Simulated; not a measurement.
**TiO2: stress in a strained cell**

TiO2 is deformed so: zz strain of -2 %. What stress and forces result, by LAPW, PAW and all-electron datasets made for the crystal?

Program: an electronic-structure code. Level of theory: DFT PBE, scalar-relativistic. These are calculated values, not measurements.

## Step 1: Starting point

It takes space group I4_1/amd (No. 141, tetragonal). Conventional cell: a = 3.785 Å, b = 3.785 Å, c = 9.514 Å, α = 90.00°, β = 90.00°, γ = 90.00°. Around Ti (site symmetry -4m2) lie 6 O at 1.94 to 1.97 Å. O (site symmetry 2mm) has 3 Ti at 1.94 to 1.97 Å as nearest neighbours.

Coordinates:

```cif
data_structure
_symmetry_space_group_name_H-M 'P 1'
_symmetry_Int_Tables_number 1
_cell_length_a 5.4582
_cell_length_b 5.4582
_cell_length_c 5.4582
_cell_angle_alpha 139.426
_cell_angle_beta 139.426
_cell_angle_gamma 58.726
_cell_volume 68.15
loop_
_atom_site_label
_atom_site_type_symbol
_atom_site_fract_x
_atom_site_fract_y
_atom_site_fract_z
_atom_site_occupancy
Ti1 Ti 0.00000 0.00000 0.00000 1
Ti2 Ti 0.75000 0.25000 0.50000 1
O1 O 0.20660 0.20660 0.00000 1
O2 O 0.95660 0.45660 0.50000 1
O3 O 0.54340 0.04340 0.50000 1
O4 O 0.79340 0.79340 0.00000 1
```

Atoms are numbered in the order of the input: Ti1, Ti2, O3, O4, O5, O6.

## Step 2: The deformed structure

Space group I4_1/amd before, I4_1/amd after.

## Step 3: Full-potential LAPW

The input, input.yaml:

```yaml
crystal:
  lattice:
    - [-1.8925, 1.8925, 4.66186]
    - [1.8925, -1.8925, 4.66186]
    - [1.8925, 1.8925, -4.66186]
  atoms:
    - { symbol: Ti, position: [0.0, 0.0, 0.0] }
    - { symbol: Ti, position: [0.75, 0.25, 0.5] }
    - { symbol: O, position: [0.2066, 0.2066, 0.0] }
    - { symbol: O, position: [0.9566, 0.4566, 0.5] }
    - { symbol: O, position: [0.5434, 0.0434, 0.5] }
    - { symbol: O, position: [0.7934, 0.7934, 0.0] }
kpoints:
  mp_grid: { grid: [13, 13, 13] }
  band_path:
    path:
      - [0.0, 0.0, 0.0]
      - [0.0, 0.0, 0.5]
      - [0.25, 0.25, 0.25]
      - [0.0, 0.5, 0.0]
      - [0.0, 0.0, 0.0]
      - [0.5, 0.5, -0.5]
      - [0.2911996314, 0.7088003686, -0.2911996314]
      - [-0.2911996314, 0.2911996314, 0.2911996314]
      - [0.0, 0.0, 0.0]
    npoints: 5
scf:
  occupations: { method: fermi_dirac, width: 0.08 }
hamiltonian:
  xc: pbe
  pseudopotentials: { kind: all_electron, lapw: { basis_error: 0.001 } }
output:
  forces: true
  stress: true
  eigenvalues: true
```

On the command line:

```sh
> dft run input.yaml --threads 2 --pin off --max-ram 6144MiB --backend cpu --events-out ev --progress --plain --runs-dir out
```

What it wrote (excerpt; [...] marks lines left out):

```text
LAPW: plane waves up to 10.477 Å⁻¹, error target 1.0e-3 eV per atom; small_component_spin mean_spin; O in spheres of 0.897 Å, 8 of its electrons in bands, Dirac shells []; Ti in spheres of 1.029 Å, 20 of its electrons in bands, Dirac shells []
[...]
Pseudopotentials: kind: all_electron
Pseudopotential: Ti, LAPW, valence charge 20, Koelling and Harmon's equation, gaussian nucleus
Pseudopotential: O, LAPW, valence charge 8, Koelling and Harmon's equation, gaussian nucleus
Functional definition: PBE
[...]
Crystal: 6 atoms, lattice volume = 66.787 Å³
Basis set: ecut = 418.2509865282709 eV, 1275 PW (Γ), FFT grids on a1+a3, a2+a3, a3, exchange–correlation at level 2
Bands: 44, of which v1, the nominal top of the filled ones, is band 36 counted from 1 (35 counted from 0)
Symmetry: 16 space group operations
Space group: I41/amd (ITA 141), of the structure as read, at distance tolerance 4.1e-5 Å
k-points: 196 of 2197
[...]
SCF iter   1: F=—  HF=-54677.993032 eV  |F-HF|=—  |Δ(HF+E_count)|=         —  Δρ=1.68e-1  dr2=1.97e1  ethr=2.73e-2  ⟨swp⟩=2.0  Hψ=56153  notcnv=0
[...]
the basis was enlarged: its passes take 461.0 KiB over the memory plan, 2 of 2 planned eigensolver slots
[...]
SCF iter  11: F=-54668.445661 eV  HF=-54668.445661 eV  |F-HF|=5.59e-8  |Δ(HF+E_count)|=   1.48e-5  Δρ=8.33e-6  dr2=4.72e-8  ethr=7.92e-9  ⟨swp⟩=2.6  Hψ=26609  notcnv=0
[...]
NSCF: frozen V_eff on 41 k-points
SCF converged after 11 iterations
Free energy (F): -54668.445661 eV
[...]
E sigma→0 (E₀):  -54668.445661 eV
Entropy (-TS):   -0.000000 eV (-0.000 meV/atom)
Fermi energy:    8.978975 eV
[...]
--- Forces (eV/Å), atoms counted from 1 ---
  atom   1  Ti    -0.00000000     0.00000000    -0.00000000
  atom   2  Ti     0.00000000     0.00000000     0.00000000
  atom   3  O     -0.00000000    -0.00000000     0.80652257
  atom   4  O      0.00000000    -0.00000000     0.80652257
  atom   5  O      0.00000000     0.00000000    -0.80652257
  atom   6  O     -0.00000000    -0.00000000    -0.80652257
[...]
--- Stress (GPa, compression-positive) ---
        7.738347       0.000000       0.000000
        0.000000       7.738347      -0.000000
        0.000000      -0.000000      18.551585
  P = ⅓ Tr σ = 11.3428 GPa (113.428 kbar)
--- Band table (eV; the first three rows and the last of 196) ---
[...]
```

Wall time 88 s (2 threads of Intel Xeon 6975P-C (Granite Rapids), shared host); peak memory 1.9 GiB.

Result: pressure 11.34 GPa; gap 2.20 eV, indirect from Γ–X to Γ; largest force 0.807 eV/Å.

## Step 4: Frozen-core PAW

The input, input.yaml:

```yaml
crystal:
  lattice:
    - [-1.8925, 1.8925, 4.66186]
    - [1.8925, -1.8925, 4.66186]
    - [1.8925, 1.8925, -4.66186]
  atoms:
    - { symbol: Ti, position: [0.0, 0.0, 0.0] }
    - { symbol: Ti, position: [0.75, 0.25, 0.5] }
    - { symbol: O, position: [0.2066, 0.2066, 0.0] }
    - { symbol: O, position: [0.9566, 0.4566, 0.5] }
    - { symbol: O, position: [0.5434, 0.0434, 0.5] }
    - { symbol: O, position: [0.7934, 0.7934, 0.0] }
kpoints:
  mp_grid: { grid: [13, 13, 13] }
scf:
  occupations: { method: fermi_dirac, width: 0.08 }
hamiltonian:
  xc: pbe
  pseudopotentials: { kind: paw }
output:
  forces: true
  stress: true
  eigenvalues: true
  efg: { contact_densities: true }
```

On the command line:

```sh
> dft run input.yaml --threads 2 --pin off --max-ram 6144MiB --backend cpu --events-out ev --progress --plain --runs-dir out
```

What it wrote:

```text
basis.fft_grid_basis auto: the FFT boxes are laid along the combinations [[1, 0, 1], [0, 1, 1], [0, 0, 1]] of the cell's own vectors, 3.785, 3.785 and 5.376 Å long. The dense box has 27×27×36 points. Along the cell's own vectors, as sized, it would have 36×36×36, 1.78 times as many. Of the 16 symmetry operations that the crystal satisfies within crystal.symmetry.tolerance (time reversal apart; of a slab, those that keep its plane) the dense box along the cell's own vectors carries 16, and the one as laid loses 14 of those. basis.fft_grid_basis: typed keeps the cell's own vectors: state it where this run's energies or levels are differenced outside the engine with another run's, or held beside a run that keeps those vectors.
Engine: dft
Pseudopotentials: kind: paw
Pseudopotential: Ti, paw, valence charge 12, recommended cutoff 420 eV (normal)
Pseudopotential: O, paw, valence charge 6, recommended cutoff 420 eV (normal)
[... 1 set-up line as earlier in the session ...]
  parameter kappa = 0.804
  parameter beta = 0.06672455060314922
  exchange = pbe_x(kappa = kappa, mu = beta*pi^2/3)
  correlation = pbe_c(beta = beta)
Crystal: 6 atoms, lattice volume = 66.787 Å³
Basis set: ecut = 420 eV, 1299 PW (Γ), FFT grids on a1+a3, a2+a3, a3, exchange–correlation on 54×54×72 points (8 copies of the dense FFT grid, shifted against one another)
Bands: 30, of which v1, the nominal top of the filled ones, is band 24 counted from 1 (23 counted from 0)
[... 2 set-up lines as earlier in the session ...]
k-points: 196 of 2197
Non-local potential: Ti, projectors of the file, l = 0: 3, l = 1: 2, l = 2: 3, l = 3: 1
Non-local potential: O, projectors of the file, l = 0: 2, l = 1: 2, l = 2: 1
PAW form: soft (Blöchl's): semilocal exchange-correlation on the pseudo side does not see the compensation charge
PAW one-centre angular grid: Ti, 590 points (default); XC on 64 Gauss nodes
PAW one-centre angular grid: O, 110 points (default); XC on 64 Gauss nodes
Initial density: superposition of atomic densities (neutral atoms: chi_scale 0, normalization atom), corrected by the library's trained network
Initial wavefunctions: pseudopotential atomic-orbital guess
Functional: x = pbe(κ = 0.804, μ = 0.2195149727645171), c = pbe(β = 0.06672455060314922)
SCF iter   1: F=—  HF=-7277.343440 eV  |F-HF|=—  |Δ(HF+E_count)|=         —  Δρ=3.81e-3  dr2=4.56e-3  ethr=1.77e-3  ⟨swp⟩=4.7  Hψ=23820  notcnv=0
preconditioner: auto → none  [insulator: Δε(μ)=2.229 eV  Ē_g=9.831 eV  σ=0.080 eV  W_gap=1.00  n_scr=14 (ndim 8)  ℏωp=25.7 eV  f_vac=0.100  D(μ)=0.00/eV (n_scr^D=0)  ε∞_Penn≈7.8]
SCF iter   2: F=—  HF=-7277.345236 eV  |F-HF|=—  |Δ(HF+E_count)|=   1.80e-3  Δρ=3.25e-3  dr2=5.59e-3  ethr=9.50e-6  ⟨swp⟩=2.6  Hψ=12287  notcnv=0  defer=64
SCF iter   3: F=—  HF=-7277.344646 eV  |F-HF|=—  |Δ(HF+E_count)|=   5.89e-4  Δρ=1.44e-3  dr2=8.48e-4  ethr=9.50e-6  ⟨swp⟩=2.0  Hψ=8750  notcnv=0  defer=68
SCF iter   4: F=—  HF=-7277.344831 eV  |F-HF|=—  |Δ(HF+E_count)|=   1.84e-4  Δρ=4.34e-4  dr2=6.30e-5  ethr=1.77e-6  ⟨swp⟩=2.0  Hψ=7158  notcnv=0  defer=67
SCF iter   5: F=—  HF=-7277.344887 eV  |F-HF|=—  |Δ(HF+E_count)|=   5.62e-5  Δρ=6.01e-5  dr2=7.90e-7  ethr=1.31e-7  ⟨swp⟩=2.1  Hψ=8281  notcnv=0  defer=67
SCF iter   6: F=-7277.344888 eV  HF=-7277.344888 eV  |F-HF|=1.10e-8  |Δ(HF+E_count)|=   1.50e-6  Δρ=7.71e-6  dr2=1.48e-8  ethr=2.08e-10  ⟨swp⟩=7.2  Hψ=26383  notcnv=0
SCF 1 converged in 6 iterations: F = -7277.344888 eV  dr2 = 1.48e-8
SCF converged after 6 iterations
Free energy (F): -7277.344888 eV
Harris-Foulkes:  -7277.344888 eV  (|F-HF|=1.10e-8)
Internal energy: -7277.344888 eV  (E = F + TS)
E sigma→0 (E₀):  -7277.344888 eV
Entropy (-TS):   -0.000000 eV (-0.000 meV/atom)
Fermi energy:    8.727743 eV
--- Per-component energies (eV) ---
  E_band       = -443.095420
  E_kinetic    = 1252.539994
  E_local      = -3567.211326  (includes V_loc(G=0)·N_el)
  E_nonlocal   = 196.827880
  E_hartree    = 1388.676302
  E_xc         = -493.886245
  E_vxc        = -625.568704  (∫ρ·V_xc dr)
  E_paw        = -2722.973537  (= ΣΔE_a)
  E_vpaw       = -477.041573  (= ΣTr[D̂ρ^β])
  E_aug_tail   = 0.010169  (compensation charges beyond the density's cutoff)
  E_ewald      = -3331.328124
  E_smearing   = -0.000000  (= −TS)
  E_closure    = 0.000000  (closes the sum)
  Σ components = -7277.344888   (vs F -7277.344888, Δ=0.00e0)
--- Forces (eV/Å), atoms counted from 1 ---
  atom   1  Ti    -0.00000000    -0.00000000    -0.00000000
  atom   2  Ti     0.00000000    -0.00000000     0.00000000
  atom   3  O      0.00000000     0.00000000     0.80445445
  atom   4  O     -0.00000000     0.00000000     0.80445445
  atom   5  O     -0.00000000    -0.00000000    -0.80445445
  atom   6  O      0.00000000     0.00000000    -0.80445445
  max |Σ_I F_I| component: 3.33e-16 eV/Å
--- Stress (GPa, compression-positive) ---
        7.721623      -0.000000       0.000000
       -0.000000       7.721623      -0.000000
        0.000000       0.000000      18.550843
  P = ⅓ Tr σ = 11.3314 GPa (113.314 kbar)
--- PAW observables at the nuclei: V_zz in 10²¹ V/m², potentials from the cell's mean, atoms counted from 1 ---
  atom   1  Ti V_zz =    -2.241986   η = 0.0000   by run symmetry: allowed
            electrostatic potential = -2526.274235 V   contact ρ = 56792.668580 e/Å³
  atom   2  Ti V_zz =    -2.241986   η = 0.0000   by run symmetry: allowed
            electrostatic potential = -2526.274235 V   contact ρ = 56792.668580 e/Å³
  atom   3  O  V_zz =    +1.858605   η = 0.3529   by run symmetry: allowed
            electrostatic potential = -623.700583 V   contact ρ = 2157.300449 e/Å³
  atom   4  O  V_zz =    +1.858605   η = 0.3529   by run symmetry: allowed
            electrostatic potential = -623.700583 V   contact ρ = 2157.300449 e/Å³
  atom   5  O  V_zz =    +1.858605   η = 0.3529   by run symmetry: allowed
            electrostatic potential = -623.700583 V   contact ρ = 2157.300449 e/Å³
  atom   6  O  V_zz =    +1.858605   η = 0.3529   by run symmetry: allowed
            electrostatic potential = -623.700583 V   contact ρ = 2157.300449 e/Å³
--- Band table (eV; the first three rows and the last of 196) ---
  k-point 0: bands = ["-48.6475", "-48.5743", "-25.1967", "-24.9019", "-24.9019", "-24.8154", "-24.8154", "-24.7395", "-10.1782", "-9.1123", "-8.9027", "-8.5685", "3.4842", "3.5923", "3.5923", "4.2406", "5.3874", "5.3874", "5.4262", "6.8643", "6.9229", "6.9229", "7.0765", "7.0765", "9.7271", "10.5589", "11.7616", "11.7616", "11.7659", "11.7659"]
  k-point 1: bands = ["-48.6462", "-48.5751", "-25.1957", "-24.9158", "-24.9054", "-24.8219", "-24.8151", "-24.7351", "-10.1209", "-9.0783", "-8.8786", "-8.5517", "3.4724", "3.4731", "3.5323", "4.2354", "5.2768", "5.4659", "5.4949", "6.7577", "6.7744", "6.7899", "6.8630", "7.1672", "9.9960", "10.5978", "11.4735", "11.6264", "11.6745", "11.7337"]
  k-point 2: bands = ["-48.6424", "-48.5776", "-25.1929", "-24.9511", "-24.9148", "-24.8398", "-24.8135", "-24.7273", "-9.9572", "-8.9859", "-8.8101", "-8.5056", "3.2074", "3.3812", "3.4383", "4.2543", "5.0096", "5.5592", "5.5962", "6.1202", "6.4003", "6.4363", "6.9366", "7.2795", "10.5638", "10.6539", "11.0513", "11.4944", "11.5037", "11.7694"]
  k-point 195: bands = ["-48.6114", "-48.6104", "-24.9910", "-24.9758", "-24.9291", "-24.9177", "-24.7874", "-24.7869", "-9.5164", "-9.4810", "-8.8890", "-8.8671", "3.5253", "3.6925", "3.8474", "3.8832", "5.3167", "5.3789", "6.2393", "6.3018", "6.3480", "6.3937", "7.3501", "7.3905", "10.1651", "10.2529", "11.4281", "11.4936", "11.7608", "12.0763"]
```

Wall time 5.2 s (2 threads of Intel Xeon 6975P-C (Granite Rapids), shared host); peak memory 0.6 GiB.

Read from it: pressure 11.33 GPa; gap on the k mesh 2.21 eV (an odd mesh misses the zone boundary); largest force 0.804 eV/Å; Vzz Ti1 -2.24 (η = 0.00), O3 1.86 (η = 0.35) (10²¹ V/m²).

(Continued in part 2 of 2.)
